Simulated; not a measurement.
# TiRh3: the cost of one run

Computed with an electronic-structure code (DFT PBEsol, scalar-relativistic, plane waves, PAW, unless a step's input says otherwise).

3 further runs of the same task are left out: 3 set aside as unsound or not needed.

### 1 The starting structure

Symmetry: Pm-3m, No. 221, cubic system. The conventional cell has a = 3.528 Å, b = 3.528 Å, c = 3.528 Å, α = 90.00°, β = 90.00°, γ = 90.00°. Ti (site symmetry m-3m) is surrounded by 12 Co at 2.49 Å. Co (site symmetry 4/mmm) is surrounded by 4 Ti at 2.49 Å and 8 Co at 2.49 Å.

Coordinates:

```cif
data_structure
_symmetry_space_group_name_H-M 'P 1'
_symmetry_Int_Tables_number 1
_cell_length_a 3.5282
_cell_length_b 3.5282
_cell_length_c 3.5282
_cell_angle_alpha 90.000
_cell_angle_beta 90.000
_cell_angle_gamma 90.000
_cell_volume 43.92
loop_
_atom_site_label
_atom_site_type_symbol
_atom_site_fract_x
_atom_site_fract_y
_atom_site_fract_z
_atom_site_occupancy
Ti1 Ti 0.00000 0.00000 0.00000 1
Co1 Co 0.00000 0.50000 0.50000 1
Co2 Co 0.50000 0.00000 0.50000 1
Co3 Co 0.50000 0.50000 0.00000 1
```

This cell was relaxed beforehand with the same method: volume 10.98 Å³/atom, gap on the mesh none (metal), site moments up to 0.3 μB.

### 2 The substitution Co → Rh

The start of TiRh3: fractional positions of relaxed TiCo3, cell scaled by 1.060, a guess from tabulated radii.

### 3 A first look at the start (TiRh3)

Contents of input.yaml:

```yaml
crystal:
  lattice:
    - [3.7390540138, 0.0, 0.0]
    - [0.0, 3.7390540138, 0.0]
    - [0.0, 0.0, 3.7390540138]
  atoms:
    - { symbol: Ti, position: [0.0, 0.0, 0.0] }
    - { symbol: Rh, position: [0.0, 0.5, 0.5] }
    - { symbol: Rh, position: [0.5, 0.0, 0.5] }
    - { symbol: Rh, position: [0.5, 0.5, 0.0] }
basis:
  ecutwfc: 420
kpoints:
  mp_grid: { grid: [6, 6, 6] }
hamiltonian:
  xc: pbesol
scf:
  occupations: { method: gaussian, width: 0.1 }
output:
  forces: true
  stress: true
  eigenvalues: true
```

Run with:

```bash
$ dft run input.yaml --threads 1 --pin off --max-ram 2560MiB --backend cpu --events-out ev --progress --plain --runs-dir out
```

What time and memory should one allow on 1 thread of Intel Xeon 6975P-C (Granite Rapids), shared host?

About 1.2 s, with a peak of 0.39 GiB.
